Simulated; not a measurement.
# CSO: a trial structure relaxed

Aim: relax CSO from this start, structure listed in a database for this formula (R3m, No. 160), and see where it ends.

Computed with an electronic-structure code (DFT PBE, scalar-relativistic, plane waves, PAW, unless a step's input says otherwise).

2 further runs of the same task are left out: 2 set aside as unsound or not needed.

**1. The structure to begin with**

Symmetry: R3m, No. 160, trigonal system. Conventional cell: a = 6.588 Å, b = 6.588 Å, c = 6.071 Å, α = 90.00°, β = 90.00°, γ = 120.00°. S (site symmetry 3m) has 1 C at 1.56 Å as nearest neighbours. Around O (site symmetry 3m) lie 1 C at 1.18 Å.

Coordinates:

```xyz
3
Lattice="3.2940 1.9018 2.0235 -3.2940 1.9018 2.0235 0.0000 -3.8036 2.0235" Properties=species:S:1:pos:R:3 pbc="T T T"
C     0.0000    0.0000    4.8425
S     0.0000    0.0000    3.2842
O     0.0000    0.0000    6.0189
```

**2. A first look at the start**

Input file input.yaml:

```yaml
crystal:
  lattice:
    - [3.2939890256, 1.9017854507, 2.0235195782]
    - [-3.2939890256, 1.9017854507, 2.0235195782]
    - [0.0, -3.8035709013, 2.0235195782]
  atoms:
    - { symbol: C, position: [0.797703, 0.797703, 0.797703] }
    - { symbol: S, position: [0.541004, 0.541004, 0.541004] }
    - { symbol: O, position: [0.991493, 0.991493, 0.991493] }
basis:
  ecutwfc: 420
kpoints:
  mp_grid: { grid: [6, 6, 6] }
hamiltonian:
  xc: pbe
scf:
  occupations: { method: gaussian, width: 0.1 }
  lower_state_search: "off"
output:
  forces: true
  stress: true
  eigenvalues: true
```

On the command line:

```
$ dft run input.yaml --threads 1 --pin off --max-ram 2560MiB --backend cpu --events-out ev --progress --plain --runs-dir out
```

What it wrote, cut to the lines that bear on the results:

```text
Warning: RAYON_NUM_THREADS=1 ignored (pool sized by the plan → 1); use --threads N
[...]
Pseudopotentials: kind: paw
Pseudopotential: C, paw, valence charge 4, recommended cutoff 420 eV (normal), C.paw
Pseudopotential: S, paw, valence charge 6, recommended cutoff 420 eV (normal), S.paw
Pseudopotential: O, paw, valence charge 6, recommended cutoff 420 eV (normal), O.paw
Functional definition: PBE
[...]
Crystal: 3 atoms, lattice volume = 76.058 Å³
Basis set: ecut = 420 eV, 1453 PW (Γ), exchange–correlation on 60×60×60 points (8 copies of the dense FFT grid, shifted against one another)
Bands: 12, of which v1, the nominal top of the filled ones, is band 8 counted from 1 (7 counted from 0)
Symmetry: 6 space group operations
[...]
SCF converged after 7 iterations
Free energy (F): -1719.567968 eV
[...]
E sigma→0 (E₀):  -1719.567968 eV
Fermi energy:    0.706033 eV
[...]
--- Forces (eV/Å), atoms counted from 1 ---
  atom   1  C      0.00000000     0.00000000     0.95620813
  atom   2  S      0.00000000    -0.00000000    -0.31344628
  atom   3  O      0.00000000    -0.00000000    -0.64249897
[...]
--- Stress (GPa, compression-positive) ---
        0.308243       0.000000       0.000000
       -0.000000       0.308243      -0.000000
        0.000000      -0.000000      -0.350871
  P = ⅓ Tr σ = 0.0885 GPa (0.885 kbar)
--- Band table (eV; the first three rows and the last of 32) ---
  k-point 0: bands = ["-22.8302", "-15.1272", "-8.1889", "-5.8508", "-5.8508", "-5.8056", "-1.8881", "-1.8881", "3.2042", "3.2042", "3.9013", "6.8124"]
[...]
```

It took 3.4 s on 1 thread of Arm Neoverse V1, shared host; peak memory 0.32 GiB.

Read-out: pressure 0.1 GPa, largest force 0.96 eV/Å, gap on this mesh 4.92 eV. Stress or forces are large, so a loose relaxation on a coarse mesh comes first.

**3. A loose first relaxation**

input.yaml, as its differences from that of step 2:

```diff
@@ -22 +22,6 @@
   eigenvalues: true
+relax:
+  adjacent_minimum: "off"
+  f_tol: 0.04
+  max_steps: 70
+  cell: { stress_tol: 0.4 }
```

On the command line:

```
$ dft run input.yaml --threads 1 --pin off --max-ram 2560MiB --backend cpu --events-out ev --progress --plain --runs-dir out
```

What it wrote:

```text
Warning: RAYON_NUM_THREADS=1 ignored (pool sized by the plan → 1); use --threads N
Engine: dft, aarch64-unknown-linux-gnu
[... 5 set-up lines as earlier in the session ...]
  parameter kappa = 0.804
  parameter beta = 0.06672455060314922
  exchange = pbe_x(kappa = kappa, mu = beta*pi^2/3)
  correlation = pbe_c(beta = beta)
Crystal: 3 atoms, lattice volume = 76.058 Å³
Basis set: ecut = 420 eV, 1453 PW (Γ), exchange–correlation on 60×60×60 points (8 copies of the dense FFT grid, shifted against one another)
Bands: 12, of which v1, the nominal top of the filled ones, is band 8 counted from 1 (7 counted from 0)
[... 1 set-up line as earlier in the session ...]
Space group: R3m (ITA 160), of the structure as read, at distance tolerance 4.2e-5 Å
k-points: 32 of 216 (time reversal used)
Non-local potential: C, projectors of the file, l = 0: 2, l = 1: 2, l = 2: 1
Non-local potential: S, projectors of the file, l = 0: 2, l = 1: 2, l = 2: 2
Non-local potential: O, projectors of the file, l = 0: 2, l = 1: 2, l = 2: 1
PAW form: soft (Blöchl's): semilocal exchange-correlation on the pseudo side does not see the compensation charge
PAW one-centre angular grid: C, 110 points (default); XC on 64 Gauss nodes
PAW one-centre angular grid: S, 110 points (default); XC on 64 Gauss nodes
PAW one-centre angular grid: O, 110 points (default); XC on 64 Gauss nodes
Initial density: superposition of atomic densities (neutral atoms: chi_scale 0, normalization atom), corrected by the library's trained network
Initial wavefunctions: pseudopotential atomic-orbital guess
Functional: x = pbe(κ = 0.804, μ = 0.2195149727645171), c = pbe(β = 0.06672455060314922)
SCF iter   1: F=—  HF=-1719.573292 eV  |F-HF|=—  |Δ(HF+E_count)|=         —  Δρ=4.15e-3  dr2=2.42e-2  ethr=1.77e-3  ⟨swp⟩=5.3  Hψ=2579  notcnv=0
preconditioner: auto → none  [insulator: Δε(μ)=4.965 eV  Ē_g=11.336 eV  σ=0.100 eV  W_gap=1.00  n_scr=12 (ndim 8)  ℏωp=15.9 eV  f_vac=0.211  D(μ)=0.00/eV (n_scr^D=0)  ε∞_Penn≈3.0]
SCF iter   2: F=—  HF=-1719.571345 eV  |F-HF|=—  |Δ(HF+E_count)|=   1.95e-3  Δρ=3.69e-3  dr2=1.89e-2  ethr=1.51e-4  ⟨swp⟩=2.4  Hψ=946  notcnv=0
SCF iter   3: F=—  HF=-1719.567137 eV  |F-HF|=—  |Δ(HF+E_count)|=   4.21e-3  Δρ=8.89e-4  dr2=3.78e-4  ethr=1.18e-4  ⟨swp⟩=2.0  Hψ=590  notcnv=0
SCF iter   4: F=—  HF=-1719.567807 eV  |F-HF|=—  |Δ(HF+E_count)|=   6.70e-4  Δρ=5.40e-4  dr2=2.30e-4  ethr=2.36e-6  ⟨swp⟩=2.2  Hψ=620  notcnv=0
SCF iter   5: F=—  HF=-1719.567913 eV  |F-HF|=—  |Δ(HF+E_count)|=   1.06e-4  Δρ=1.40e-4  dr2=1.61e-5  ethr=1.43e-6  ⟨swp⟩=2.6  Hψ=647  notcnv=0
SCF iter   6: F=—  HF=-1719.567966 eV  |F-HF|=—  |Δ(HF+E_count)|=   5.32e-5  Δρ=4.29e-5  dr2=8.72e-7  ethr=1.01e-7  ⟨swp⟩=2.0  Hψ=586  notcnv=0
SCF iter   7: F=-1719.567968 eV  HF=-1719.567968 eV  |F-HF|=2.17e-8  |Δ(HF+E_count)|=   1.37e-6  Δρ=7.78e-6  dr2=6.88e-8  ethr=6.25e-10  ⟨swp⟩=4.9  Hψ=2100  notcnv=0
SCF 1 converged in 7 iterations: F = -1719.567968 eV  dr2 = 6.88e-8
relax step   1: F+E_penalty+E_count = -1719.56796756 eV  Δ(F+E_penalty+E_count) = +0.000e0 eV  max|allowed force component| = 9.561e-1 eV/Å  Δτ_max = 0.0000 Å  P = +0.089 GPa  Ω = 76.058 Å³  (7 SCF iters, dr2 threshold 1.00e-7 eV, accepted)
Crystal: 3 atoms, lattice volume = 77.716 Å³
Basis set: ecut = 420 eV, 1501 PW (Γ), exchange–correlation on 60×60×60 points (8 copies of the dense FFT grid, shifted against one another)
Initial density: handed on by an earlier stage of this run
Initial wavefunctions: those handed on with the density
iter 1 solved again at ethr=8.18e-6 eV; its pass at ethr=3.10e-3 eV (dr2=1.31e-3 eV) is discarded
SCF iter   1: F=—  HF=-1719.571155 eV  |F-HF|=—  |Δ(HF+E_count)|=         —  Δρ=1.52e-3  dr2=1.32e-3  ethr=8.18e-6  ⟨swp⟩=2.0  Hψ=2786  notcnv=0
preconditioner: auto → none  [insulator: Δε(μ)=4.949 eV  Ē_g=11.336 eV  σ=0.100 eV  W_gap=1.00  n_scr=12 (ndim 8)  ℏωp=15.8 eV  f_vac=0.213  D(μ)=0.00/eV (n_scr^D=0)  ε∞_Penn≈2.9]
SCF iter   2: F=—  HF=-1719.570896 eV  |F-HF|=—  |Δ(HF+E_count)|=   2.58e-4  Δρ=7.93e-4  dr2=4.26e-4  ethr=8.18e-6  ⟨swp⟩=2.0  Hψ=608  notcnv=0
SCF iter   3: F=—  HF=-1719.570837 eV  |F-HF|=—  |Δ(HF+E_count)|=   5.94e-5  Δρ=4.72e-4  dr2=9.95e-5  ethr=2.66e-6  ⟨swp⟩=2.0  Hψ=577  notcnv=0
SCF iter   4: F=—  HF=-1719.570860 eV  |F-HF|=—  |Δ(HF+E_count)|=   2.27e-5  Δρ=1.74e-4  dr2=1.94e-5  ethr=6.22e-7  ⟨swp⟩=2.0  Hψ=575  notcnv=0
SCF iter   5: F=—  HF=-1719.570858 eV  |F-HF|=—  |Δ(HF+E_count)|=   1.58e-6  Δρ=8.47e-5  dr2=4.19e-6  ethr=1.21e-7  ⟨swp⟩=2.0  Hψ=576  notcnv=0
SCF iter   6: F=-1719.570858 eV  HF=-1719.570858 eV  |F-HF|=3.18e-8  |Δ(HF+E_count)|=   4.60e-7  Δρ=1.57e-5  dr2=9.98e-8  ethr=1.87e-9  ⟨swp⟩=4.1  Hψ=1825  notcnv=0
SCF 2 converged in 6 iterations: F = -1719.570858 eV  dr2 = 9.98e-8
relax step   2: F+E_penalty+E_count = -1719.57085777 eV  Δ(F+E_penalty+E_count) = -2.890e-3 eV  max|allowed force component| = 3.445e-1 eV/Å  Δτ_max = 0.0114 Å  P = +0.273 GPa  Ω = 77.716 Å³  energy of the carried Pulay correction = -2.480e-3 eV  (6 SCF iters, dr2 threshold 3.00e-7 eV, accepted)
Crystal: 3 atoms, lattice volume = 79.741 Å³
Basis set: ecut = 420 eV, 1585 PW (Γ), exchange–correlation on 60×60×60 points (8 copies of the dense FFT grid, shifted against one another)
iter 1 solved again at ethr=1.77e-5 eV; its pass at ethr=3.10e-3 eV (dr2=2.84e-3 eV) is discarded
SCF iter   1: F=—  HF=-1719.570401 eV  |F-HF|=—  |Δ(HF+E_count)|=         —  Δρ=1.68e-3  dr2=2.80e-3  ethr=1.77e-5  ⟨swp⟩=2.0  Hψ=2805  notcnv=0
preconditioner: auto → none  [insulator: Δε(μ)=4.957 eV  Ē_g=11.297 eV  σ=0.100 eV  W_gap=1.00  n_scr=12 (ndim 8)  ℏωp=15.6 eV  f_vac=0.232  D(μ)=0.00/eV (n_scr^D=0)  ε∞_Penn≈2.9]
SCF iter   2: F=—  HF=-1719.569766 eV  |F-HF|=—  |Δ(HF+E_count)|=   6.35e-4  Δρ=9.73e-4  dr2=9.80e-4  ethr=1.75e-5  ⟨swp⟩=2.4  Hψ=604  notcnv=0
SCF iter   3: F=—  HF=-1719.569574 eV  |F-HF|=—  |Δ(HF+E_count)|=   1.91e-4  Δρ=4.32e-4  dr2=1.08e-4  ethr=6.13e-6  ⟨swp⟩=2.8  Hψ=648  notcnv=0
SCF iter   4: F=—  HF=-1719.569580 eV  |F-HF|=—  |Δ(HF+E_count)|=   5.22e-6  Δρ=1.87e-4  dr2=1.31e-5  ethr=6.76e-7  ⟨swp⟩=1.0  Hψ=384  notcnv=0
SCF iter   5: F=—  HF=-1719.569582 eV  |F-HF|=—  |Δ(HF+E_count)|=   1.85e-6  Δρ=1.00e-4  dr2=8.76e-6  ethr=8.22e-8  ⟨swp⟩=2.3  Hψ=636  notcnv=0
SCF iter   6: F=-1719.569580 eV  HF=-1719.569580 eV  |F-HF|=5.73e-9  |Δ(HF+E_count)|=   1.55e-6  Δρ=1.53e-5  dr2=1.24e-7  ethr=1.87e-9  ⟨swp⟩=4.6  Hψ=1967  notcnv=0
SCF 3 converged in 6 iterations: F = -1719.569580 eV  dr2 = 1.24e-7
relax step   3: F+E_penalty+E_count = -1719.56957999 eV  Δ(F+E_penalty+E_count) = +1.278e-3 eV  max|allowed force component| = 7.049e-2 eV/Å  Δτ_max = 0.0089 Å  P = -0.014 GPa  Ω = 79.741 Å³  energy of the carried Pulay correction = -5.436e-3 eV  (6 SCF iters, dr2 threshold 3.00e-7 eV, accepted)
Crystal: 3 atoms, lattice volume = 79.863 Å³
iter 1 solved again at ethr=6.58e-8 eV; its pass at ethr=3.10e-3 eV (dr2=1.05e-5 eV) is discarded
SCF iter   1: F=—  HF=-1719.569428 eV  |F-HF|=—  |Δ(HF+E_count)|=         —  Δρ=1.28e-4  dr2=1.07e-5  ethr=6.58e-8  ⟨swp⟩=2.0  Hψ=2673  notcnv=0
preconditioner: auto → none  [insulator: Δε(μ)=4.959 eV  Ē_g=11.307 eV  σ=0.100 eV  W_gap=1.00  n_scr=12 (ndim 8)  ℏωp=15.5 eV  f_vac=0.228  D(μ)=0.00/eV (n_scr^D=0)  ε∞_Penn≈2.9]
SCF iter   2: F=—  HF=-1719.569445 eV  |F-HF|=—  |Δ(HF+E_count)|=   1.70e-5  Δρ=6.88e-5  dr2=3.69e-6  ethr=6.58e-8  ⟨swp⟩=2.5  Hψ=625  notcnv=0
SCF iter   3: F=—  HF=-1719.569445 eV  |F-HF|=—  |Δ(HF+E_count)|=   1.03e-7  Δρ=5.36e-5  dr2=2.76e-6  ethr=2.30e-8  ⟨swp⟩=2.0  Hψ=587  notcnv=0
SCF iter   4: F=-1719.569445 eV  HF=-1719.569445 eV  |F-HF|=7.78e-9  |Δ(HF+E_count)|=   4.95e-7  Δρ=8.69e-6  dr2=4.65e-8  ethr=1.87e-9  ⟨swp⟩=3.0  Hψ=1604  notcnv=0
SCF 4 converged in 4 iterations: F = -1719.569445 eV  dr2 = 4.65e-8
relax step   4: F+E_penalty+E_count = -1719.56944453 eV  Δ(F+E_penalty+E_count) = +1.355e-4 eV  max|allowed force component| = 1.707e-2 eV/Å  Δτ_max = 0.0003 Å  P = +0.013 GPa  Ω = 79.863 Å³  energy of the carried Pulay correction = -5.611e-3 eV  (4 SCF iters, dr2 threshold 3.00e-7 eV, accepted)
Initial wavefunctions: pseudopotential atomic-orbital guess (no wavefunctions were taken with the density)
iter 1 solved again at ethr=1.13e-6 eV; its pass at ethr=3.10e-3 eV (dr2=1.81e-4 eV) is discarded
SCF iter   1: F=—  HF=-1719.576253 eV  |F-HF|=—  |Δ(HF+E_count)|=         —  Δρ=2.86e-4  dr2=1.01e-5  ethr=1.13e-6  ⟨swp⟩=3.0  Hψ=3713  notcnv=0
preconditioner: auto → none  [insulator: Δε(μ)=4.960 eV  Ē_g=11.307 eV  σ=0.100 eV  W_gap=1.00  n_scr=12 (ndim 8)  ℏωp=15.5 eV  f_vac=0.228  D(μ)=0.00/eV (n_scr^D=0)  ε∞_Penn≈2.9]
SCF iter   2: F=—  HF=-1719.576697 eV  |F-HF|=—  |Δ(HF+E_count)|=   4.43e-4  Δρ=1.42e-4  dr2=6.31e-6  ethr=6.31e-8  ⟨swp⟩=2.0  Hψ=640  notcnv=0
SCF iter   3: F=—  HF=-1719.576805 eV  |F-HF|=—  |Δ(HF+E_count)|=   1.08e-4  Δρ=9.84e-5  dr2=4.68e-6  ethr=3.94e-8  ⟨swp⟩=2.1  Hψ=591  notcnv=0
SCF iter   4: F=—  HF=-1719.576843 eV  |F-HF|=—  |Δ(HF+E_count)|=   3.79e-5  Δρ=1.57e-5  dr2=5.58e-8  ethr=2.92e-8  ⟨swp⟩=2.7  Hψ=664  notcnv=0
SCF iter   5: F=—  HF=-1719.576843 eV  |F-HF|=—  |Δ(HF+E_count)|=   6.70e-7  Δρ=4.73e-6  dr2=1.67e-8  ethr=3.49e-10  ⟨swp⟩=2.0  Hψ=640  notcnv=0
SCF iter   6: F=-1719.576843 eV  HF=-1719.576843 eV  |F-HF|=5.31e-9  |Δ(HF+E_count)|=   3.88e-8  Δρ=1.66e-6  dr2=7.67e-10  ethr=1.20e-11  ⟨swp⟩=3.0  Hψ=1631  notcnv=0
SCF 5 converged in 6 iterations: F = -1719.576843 eV  dr2 = 7.67e-10
relax step   5: F+E_penalty+E_count = -1719.57684326 eV  Δ(F+E_penalty+E_count) = -7.399e-3 eV  max|allowed force component| = 1.530e-2 eV/Å  Δτ_max = 0.0000 Å  P = +0.157 GPa  Ω = 79.863 Å³  stress off target by 1.90e-1 GPa  SCF on the basis re-selected at this cell (its energy is not comparable with the rows above)  (6 SCF iters)
basis re-selected at this cell: Δ(F+E_penalty+E_count) = -7.399e-3 eV, ΔP = +0.144 GPa vs the last step (what re-selecting the basis moved, of the pressure what is left beyond the Pulay correction that the steps carried, after the strain that the cell walked since its last selection, with what the two solves' SCF thresholds leave and, on support functions, any second-order correction that the steps lacked; it is no measure of the basis error at this ecutwfc). This SCF's stress stands 1.90e-1 GPa from its target on what of the cell is left free (relax.cell.stress_tol is 4.00e-1 GPa) and its largest allowed force component is 1.53e-2 eV/Å (relax.f_tol is 4.00e-2 eV/Å): within both
SCF converged after 6 iterations
Free energy (F): -1719.576843 eV
Harris-Foulkes:  -1719.576843 eV  (|F-HF|=5.31e-9)
Internal energy: -1719.576843 eV  (E = F + TS)
E sigma→0 (E₀):  -1719.576843 eV
Fermi energy:    0.468769 eV
--- Per-component energies (eV) ---
  E_band       = -140.727691
  E_kinetic    = 364.936679
  E_local      = -1069.273400  (includes V_loc(G=0)·N_el)
  E_nonlocal   = 105.531979
  E_hartree    = 370.254062
  E_xc         = -214.626747
  E_vxc        = -234.995584  (∫ρ·V_xc dr)
  E_paw        = -857.686692  (= ΣΔE_a)
  E_vpaw       = -47.437659  (= ΣTr[D̂ρ^β])
  E_aug_tail   = 0.002447  (compensation charges beyond the density's cutoff)
  E_ewald      = -418.715171
  E_smearing   = -0.000000  (= −TS)
  E_closure    = 0.000000  (closes the sum)
  Σ components = -1719.576843   (vs F -1719.576843, Δ=0.00e0)
--- Forces (eV/Å), atoms counted from 1 ---
  atom   1  C      0.00000000    -0.00000000    -0.01529661
  atom   2  S     -0.00000000     0.00000000     0.00157624
  atom   3  O      0.00000000     0.00000000     0.01371729
  max |Σ_I F_I| component: 3.08e-6 eV/Å
--- Stress (GPa, compression-positive) ---
        0.190264       0.000000      -0.000000
        0.000000       0.190264      -0.000000
       -0.000000      -0.000000       0.089955
  P = ⅓ Tr σ = 0.1568 GPa (1.568 kbar)
--- Band table (eV; the first three rows and the last of 32) ---
  k-point 0: bands = ["-23.2413", "-15.3128", "-8.4437", "-6.2193", "-6.2193", "-6.1181", "-2.1282", "-2.1282", "2.9932", "2.9932", "3.5731", "6.4552"]
  k-point 1: bands = ["-23.2396", "-15.3107", "-8.3761", "-6.3175", "-6.2221", "-6.1788", "-2.1984", "-2.0994", "3.0185", "3.0705", "4.0119", "6.4337"]
  k-point 2: bands = ["-23.2364", "-15.3065", "-8.2172", "-6.5670", "-6.2663", "-6.2272", "-2.3302", "-2.0405", "3.0683", "3.3289", "4.9900", "6.3913"]
  k-point 31: bands = ["-23.2254", "-15.2455", "-8.1910", "-6.5075", "-6.5000", "-6.5000", "-2.4418", "-2.4418", "3.6570", "3.6570", "5.4973", "7.4711"]
--- Relaxed structure (4 steps of the walk, 4 accepted, 1 SCFs on fresh bases) ---
  F+E_penalty+E_count = -1719.57684326 eV   max|allowed force component| = 1.530e-2 eV/Å   (the final SCF, on the basis selected at the relaxed cell)
  cell:  # Å, volume = 79.8630 Å³
    - [3.3523264910190815, 1.9354666020182771, 2.051457031049023]
    - [-3.3523264910190815, 1.9354666020182771, 2.051457031049023]
    - [8.13651310973421e-34, -3.8709332039858637, 2.051457031096847]
  atoms:
    - { symbol: C, position: [0.798288579975312, 0.798288579975312, 0.798288579975312] }
    - { symbol: S, position: [0.5437510058120685, 0.5437510058120685, 0.5437510058120686] }
    - { symbol: O, position: [0.9881604142126196, 0.9881604142126196, 0.9881604142126196] }
```

Run time: 19 s. Hardware: 1 thread of Arm Neoverse V1, shared host; peak memory 0.34 GiB.

The steps of the relaxation:

| step | energy from step 1 (eV/cell) | largest force component (eV/Å) | pressure (GPa) | volume (Å³) |
| --- | --- | --- | --- | --- |
| 1 | 0.0000 | 0.9561 | 0.09 | 76.06 |
| 2 | -0.0029 | 0.3445 | 0.27 | 77.72 |
| 3 | -0.0016 | 0.0705 | -0.01 | 79.74 |
| 4 | -0.0015 | 0.0171 | 0.01 | 79.86 |
| 5 | -0.0089 | 0.0153 | 0.16 | 79.86 |

Step 1 is the start. Step 5 repeats the geometry before it on a plane-wave basis chosen anew for that cell, so its energy need not be comparable with the rows above. The walk judges its steps with a correction for the finite basis (Pulay term) that this column leaves out, so accepted steps can climb here and lower ones be refused.

Lengths and angles in the start's conventional setting:

|  | before | after | change |
| --- | --- | --- | --- |
| a (Å) | 6.588 | 6.705 | +1.8 % |
| b (Å) | 6.588 | 6.705 | +1.8 % |
| c (Å) | 6.071 | 6.154 | +1.4 % |
| volume (Å³/atom) | 25.35 | 26.62 | +5.0 % |
| shortest distance (Å) | 1.176 | 1.169 | -0.7 % |
| space group (0.01 Å) | R3m | R3m | same |

Forces and stress were held to the start's 6 operations: a distortion of lower symmetry was not tested.

(Continued in part 2 of 3.)
